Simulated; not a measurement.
# IrRu3: where the electrons are, part 2 of 3

For IrRu3 at its listed geometry, this session asks how the density differs from that of free atoms, which states sit where, how expansion changes the bonding charge and how the density follows a moved atom.

DFT PBEsol, scalar-relativistic, plane waves, PAW. The steps go on from the part before.

### Step 5. The cell at 106 % of its volume

Fractional coordinates and the k mesh are kept.

Input file input.yaml:

```yaml
crystal:
  lattice:
    - [5.5309922054, 0.0, 0.0]
    - [-2.7654961027, 4.789979758, 0.0]
    - [0.0, 0.0, 4.392480966]
  atoms:
    - { symbol: Ru, position: [0.16581254, 0.33162508, 0.25] }
    - { symbol: Ru, position: [0.66837492, 0.83418746, 0.25] }
    - { symbol: Ru, position: [0.16581254, 0.83418746, 0.25] }
    - { symbol: Ru, position: [0.83418746, 0.66837492, 0.75] }
    - { symbol: Ru, position: [0.33162508, 0.16581254, 0.75] }
    - { symbol: Ru, position: [0.83418746, 0.16581254, 0.75] }
    - { symbol: Ir, position: [0.33333333, 0.66666667, 0.75] }
    - { symbol: Ir, position: [0.66666667, 0.33333333, 0.25] }
basis:
  ecutwfc: 420
  fft_grid_basis: typed
kpoints:
  mp_grid: { grid: [9, 9, 8] }
hamiltonian:
  xc: pbesol
  pseudopotentials: { kind: paw }
scf:
  occupations: { method: gaussian, width: 0.05 }
output:
  forces: true
  stress: true
  eigenvalues: true
  bader: true
  write_density: true
  volumetric_format: npy
  elf: true
```

Launch:

```sh
> dft run input.yaml --threads 2 --pin off --max-ram 4096MiB --backend cpu --events-out ev --progress --plain --runs-dir out
```

Log:

```text
Warning: RAYON_NUM_THREADS=2 ignored (pool sized by the plan → 2); use --threads N
Engine: dft, aarch64-unknown-linux-gnu
Pseudopotentials: kind: paw
Pseudopotential: Ru, paw, valence charge 16, recommended cutoff 420 eV (normal), Ru.paw
Pseudopotential: Ir, paw, valence charge 17, recommended cutoff 420 eV (normal), Ir.paw
Functional definition: PBEsol
  exchange = pbesol_x
  correlation = pbesol_c
Crystal: 8 atoms, lattice volume = 116.371 Å³
Basis set: ecut = 420 eV, 2283 PW (Γ), exchange–correlation on 80×80×60 points (8 copies of the dense FFT grid, shifted against one another)
Bands: 78, of which v1, the nominal top of the filled ones, is band 65 counted from 1 (64 counted from 0)
Symmetry: 24 space group operations
Space group: P63/mmc (ITA 194), of the structure as read, at distance tolerance 4.9e-5 Å
k-points: 60 of 648
Non-local potential: Ru, projectors of the file, l = 0: 3, l = 1: 2, l = 2: 2, l = 3: 1
Non-local potential: Ir, projectors of the file, l = 0: 3, l = 1: 2, l = 2: 2, l = 3: 1
PAW form: soft (Blöchl's): semilocal exchange-correlation on the pseudo side does not see the compensation charge
PAW frozen core: Ru, regenerated for the run's functional, and the local potential with it (the file was generated under x = pbe(κ = 0.804, μ = 0.2195149727645171), c = pbe(β = 0.06672455060314922))
PAW frozen core: Ir, regenerated for the run's functional, and the local potential with it (the file was generated under x = pbe(κ = 0.804, μ = 0.2195149727645171), c = pbe(β = 0.06672455060314922))
PAW one-centre angular grid: Ru, 590 points (default); XC on 64 Gauss nodes
PAW one-centre angular grid: Ir, 590 points (default); XC on 64 Gauss nodes
Initial density: superposition of atomic densities (neutral atoms: chi_scale 0, normalization atom), corrected by the library's trained network
Initial wavefunctions: pseudopotential atomic-orbital guess
Functional: x = pbesol(κ = 0.804, μ = 0.12345679012345678), c = pbesol(β = 0.046)
SCF iter   1: F=—  HF=-58496.913418 eV  |F-HF|=—  |Δ(HF+E_count)|=         —  Δρ=1.12e-2  dr2=1.00e-1  ethr=1.77e-3  ⟨swp⟩=5.3  Hψ=14195  notcnv=0
preconditioner: auto → Kerker (q_TF=auto, 2.779 Å⁻¹)  [metal: Δε(μ)=0.005 eV  Ē_g=4.981 eV  σ=0.050 eV  W_gap=0.05  n_scr=44 (ndim 8)  ℏωp=28.0 eV  f_vac=0.000  D(μ)=4.53/eV (n_scr^D=32)]
SCF iter   2: F=—  HF=-58496.900212 eV  |F-HF|=—  |Δ(HF+E_count)|=   1.32e-2  Δρ=5.59e-3  dr2=2.24e-2  ethr=7.72e-5  ⟨swp⟩=2.4  Hψ=8634  notcnv=0  defer=285
SCF iter   3: F=—  HF=-58496.895958 eV  |F-HF|=—  |Δ(HF+E_count)|=   4.25e-3  Δρ=8.73e-4  dr2=5.29e-4  ethr=1.72e-5  ⟨swp⟩=2.0  Hψ=6745  notcnv=0  defer=285
SCF iter   4: F=—  HF=-58496.896022 eV  |F-HF|=—  |Δ(HF+E_count)|=   6.37e-5  Δρ=9.68e-5  dr2=1.94e-5  ethr=4.07e-7  ⟨swp⟩=2.6  Hψ=7828  notcnv=0  defer=285
SCF iter   5: F=—  HF=-58496.895967 eV  |F-HF|=—  |Δ(HF+E_count)|=   5.42e-5  Δρ=3.37e-5  dr2=1.43e-6  ethr=1.49e-8  ⟨swp⟩=2.0  Hψ=6696  notcnv=0  defer=285
SCF iter   6: F=—  HF=-58496.895967 eV  |F-HF|=—  |Δ(HF+E_count)|=   3.90e-7  Δρ=8.81e-6  dr2=1.16e-7  ethr=1.10e-9  ⟨swp⟩=2.0  Hψ=6606  notcnv=0  defer=285
SCF iter   7: F=-58496.895967 eV  HF=-58496.895967 eV  |F-HF|=2.04e-9  |Δ(HF+E_count)|=   1.42e-8  Δρ=2.02e-6  dr2=4.17e-9  ethr=7.69e-11  ⟨swp⟩=7.1  Hψ=15039  notcnv=0
SCF 1 converged in 7 iterations: F = -58496.895967 eV  dr2 = 4.17e-9
SCF converged after 7 iterations
Free energy (F): -58496.895967 eV
Harris-Foulkes:  -58496.895967 eV  (|F-HF|=2.04e-9)
Internal energy: -58496.890471 eV  (E = F + TS)
E sigma→0 (E₀):  -58496.893219 eV
Entropy (-TS):   -0.005496 eV (-0.687 meV/atom)
Fermi energy:    22.349962 eV
--- Per-component energies (eV) ---
  E_band       = -700.731541
  E_kinetic    = 4307.351436
  E_local      = -10177.275333  (includes V_loc(G=0)·N_el)
  E_nonlocal   = 2218.400013
  E_hartree    = 3386.093403
  E_xc         = -1661.965625
  E_vxc        = -2021.031125  (∫ρ·V_xc dr)
  E_paw        = -38571.859574  (= ΣΔE_a)
  E_vpaw       = -1800.358037  (= ΣTr[D̂ρ^β])
  E_aug_tail   = -0.000992  (compensation charges beyond the density's cutoff)
  E_ewald      = -17999.684145
  E_core_change = 2.050345  (= ΣΔE_core)
  E_smearing   = -0.005496  (= −TS)
  E_closure    = -0.000000  (closes the sum)
  Σ components = -58496.895967   (vs F -58496.895967, Δ=0.00e0)
--- Forces (eV/Å), atoms counted from 1 ---
  atom   1  Ru    -0.00000000     0.01932383     0.00000000
  atom   2  Ru    -0.01673493    -0.00966192     0.00000000
  atom   3  Ru     0.01673493    -0.00966192     0.00000000
  atom   4  Ru    -0.00000000    -0.01932383     0.00000000
  atom   5  Ru     0.01673493     0.00966192     0.00000000
  atom   6  Ru    -0.01673493     0.00966192     0.00000000
  atom   7  Ir     0.00000000    -0.00000000     0.00000000
  atom   8  Ir     0.00000000     0.00000000     0.00000000
  max |Σ_I F_I| component: 1.97e-17 eV/Å
--- Stress (GPa, compression-positive) ---
      -21.605404       0.000000       0.000000
        0.000000     -21.605404       0.000000
        0.000000       0.000000     -24.949854
  P = ⅓ Tr σ = -22.7202 GPa (-227.202 kbar)
--- Band table (eV; the first three rows and the last of 60) ---
  k-point 0: bands = ["-70.2917", "-70.2914", "-50.7106", "-50.6237", "-50.6237", "-50.6064", "-50.5726", "-50.5726", "-27.1359", "-27.1272", "-27.1063", "-27.1063", "-27.0974", "-27.0974", "-20.9931", "-20.9864", "-20.8416", "-20.7793", "-20.7793", "-20.7596", "-20.7596", "-20.7275", "-20.7275", "-20.5899", "-20.4770", "-20.4770", "-20.3747", "-20.3747", "-20.3688", "-20.3643", "-20.3556", "-20.3556", "13.7064", "15.8968", "16.2281", "16.2281", "16.3171", "16.5607", "16.7489", "16.7489", "16.8503", "16.8503", "17.0678", "19.0253", "19.0253", "19.4378", "19.6159", "19.6159", "19.6595", "20.0609", "20.0609", "20.1198", "20.1462", "20.2240", "20.2240", "20.2557", "20.2557", "20.3640", "20.6550", "20.6550", "20.7656", "20.7656", "23.0020", "23.1730", "23.1730", "23.3810", "23.3810", "23.4799", "23.7741", "23.7741", "23.8046", "23.8046", "23.8459", "23.8852", "25.7540", "25.7540", "25.7760", "27.1381"]
  k-point 1: bands = ["-70.2916", "-70.2914", "-50.7067", "-50.6218", "-50.6218", "-50.6105", "-50.5745", "-50.5745", "-27.1352", "-27.1273", "-27.1063", "-27.1063", "-27.0980", "-27.0980", "-20.9896", "-20.9857", "-20.8377", "-20.8377", "-20.8256", "-20.7494", "-20.7494", "-20.6862", "-20.6862", "-20.5814", "-20.4688", "-20.4688", "-20.3910", "-20.3754", "-20.3754", "-20.3731", "-20.3546", "-20.3546", "13.8679", "15.8601", "16.2940", "16.2940", "16.3131", "16.3131", "16.3252", "16.3946", "17.4044", "17.4044", "17.5404", "18.8339", "18.8339", "18.9065", "19.3743", "19.3743", "19.5396", "19.5396", "19.5581", "19.6734", "20.1534", "20.1534", "20.3219", "20.6270", "20.6270", "20.9863", "20.9863", "21.3527", "21.3527", "21.3802", "22.4171", "23.1760", "23.1760", "23.3040", "23.3040", "23.4220", "23.6206", "23.6206", "23.6975", "23.7629", "23.7629", "23.8347", "25.4785", "25.4785", "25.5177", "27.0790"]
  k-point 2: bands = ["-70.2916", "-70.2914", "-50.6956", "-50.6219", "-50.6162", "-50.6162", "-50.5800", "-50.5800", "-27.1334", "-27.1275", "-27.1060", "-27.1060", "-27.0996", "-27.0996", "-20.9814", "-20.9812", "-20.8816", "-20.8816", "-20.7984", "-20.7984", "-20.7817", "-20.6006", "-20.6006", "-20.5573", "-20.4560", "-20.4560", "-20.4523", "-20.3979", "-20.3769", "-20.3769", "-20.3546", "-20.3546", "14.3227", "15.7289", "16.0482", "16.0482", "16.2787", "16.4501", "16.4501", "16.5925", "17.8831", "17.8831", "17.9640", "18.0446", "18.0446", "18.1038", "19.4382", "19.4382", "19.4701", "19.6333", "19.6333", "19.9122", "19.9369", "19.9369", "20.3905", "20.7485", "20.7485", "21.1986", "21.4625", "21.4625", "22.6183", "22.6183", "22.6936", "22.7368", "22.7368", "22.8875", "23.1286", "23.1286", "23.5323", "23.5323", "23.6068", "23.7314", "23.7314", "23.8027", "24.7111", "24.7111", "24.7503", "26.7729"]
  k-point 59: bands = ["-70.2915", "-70.2915", "-50.6306", "-50.6306", "-50.6268", "-50.6268", "-50.5981", "-50.5981", "-27.1294", "-27.1294", "-27.0991", "-27.0991", "-27.0990", "-27.0990", "-20.8768", "-20.8768", "-20.8458", "-20.8458", "-20.8191", "-20.8191", "-20.6130", "-20.6130", "-20.5956", "-20.5956", "-20.5073", "-20.5073", "-20.4969", "-20.4969", "-20.4094", "-20.4094", "-20.4081", "-20.4081", "16.5478", "16.5478", "17.1758", "17.1758", "17.2209", "17.2209", "17.5202", "17.5202", "18.1729", "18.1729", "18.2632", "18.2632", "18.3727", "18.3727", "18.7237", "18.7237", "19.0543", "19.0543", "19.1227", "19.1227", "19.1853", "19.1853", "19.4399", "19.4399", "20.6588", "20.6588", "20.7165", "20.7165", "20.7605", "20.7605", "21.0252", "21.0252", "22.9992", "22.9992", "23.0256", "23.0256", "23.0526", "23.0526", "23.2454", "23.2454", "23.7023", "23.7023", "23.9415", "23.9415", "23.9526", "23.9526"]
--- Bader charges: 8 sites ---
  site symbol  charge [e]  shift [e]
     0     Ru      0.1274     0.0001
     1     Ru      0.1274     0.0001
     2     Ru      0.1274     0.0001
     3     Ru      0.1274     0.0001
     4     Ru      0.1274     0.0001
     5     Ru      0.1274     0.0001
     6     Ir     -0.3823     0.0002
     7     Ir     -0.3823     0.0002
  estimated error of the sums over rays = 6.2e-4 e
```

Run time: 74 s. Hardware: 2 threads of Arm Neoverse N1, shared host; peak memory 0.66 GiB.

Deformation density at this volume.

Deformation density in a lattice plane of the grid's cell (edges 5.53 and 5.53 Å, at 0.250 of the third edge), which holds Ru and Ir.

Values in 10⁻³ e/Å³, 12 rows by 12 columns:
```
  41.56  -83.29  -74.97 -145.58 -101.59   32.93   34.05  -94.87 -146.06  -85.27  -91.43   40.62
 -34.15  -74.97 -159.55  -76.81  -33.75   53.56  -33.75  -76.81 -159.55  -74.97  -34.15   60.24
-126.98 -145.58  -76.81 -102.60   33.56   32.52 -105.59  -87.75 -146.06 -122.75   33.49   32.07
 -61.31 -101.59  -33.75   33.56   50.72   33.56  -33.75 -101.59  -61.31   26.94   48.40   26.94
  30.49   32.93   53.56   32.52   33.56   54.69   34.05   29.77   48.69   26.77   27.63   49.94
  49.01   34.05  -33.75 -105.59  -33.75   34.05   49.01   30.24  -19.33  -69.64  -19.33   30.24
  30.49  -94.87  -76.81  -87.75 -101.59   29.77   30.24  -45.74  -33.10  -34.90  -51.70   29.62
 -61.31 -146.06 -159.55 -146.06  -61.31   48.69  -19.33  -33.10 -178.22  -33.10  -19.33   48.69
-126.98  -85.27  -74.97 -122.75   26.94   26.77  -69.64  -34.90  -33.10  -65.17   27.63   25.97
 -34.15  -91.43  -34.15   33.49   48.40   27.63  -19.33  -51.70  -19.33   27.63   48.40   33.49
  41.56   40.62   60.24   32.07   26.94   49.94   30.24   29.62   48.69   25.97   33.49   61.33
  59.45   41.56  -34.15 -126.98  -61.31   30.49   49.01   30.49  -61.31 -126.98  -34.15   41.56
```
Columns run along the first of these edges and rows up along the second, over one cell in 12 and 12 even steps from the bottom left corner. Atoms in the plane (fractional): Ru at (0.17, 0.33), Ru at (0.67, 0.83), Ru at (0.17, 0.83), Ir at (0.67, 0.33).

Ru–Ru (2.71 Å): Δρ is +0.08 e/Å³ at the midpoint. Ir–Ru (2.72 Å): Δρ is +0.06 e/Å³ at the midpoint. Ru–Ru (2.75 Å): Δρ is +0.06 e/Å³ at the midpoint. In all about 0.34 e an atom is rearranged against the free atoms. Bader charges: Ru +0.13 and Ir −0.38 e.

(Part 2 of 3 ends here.)
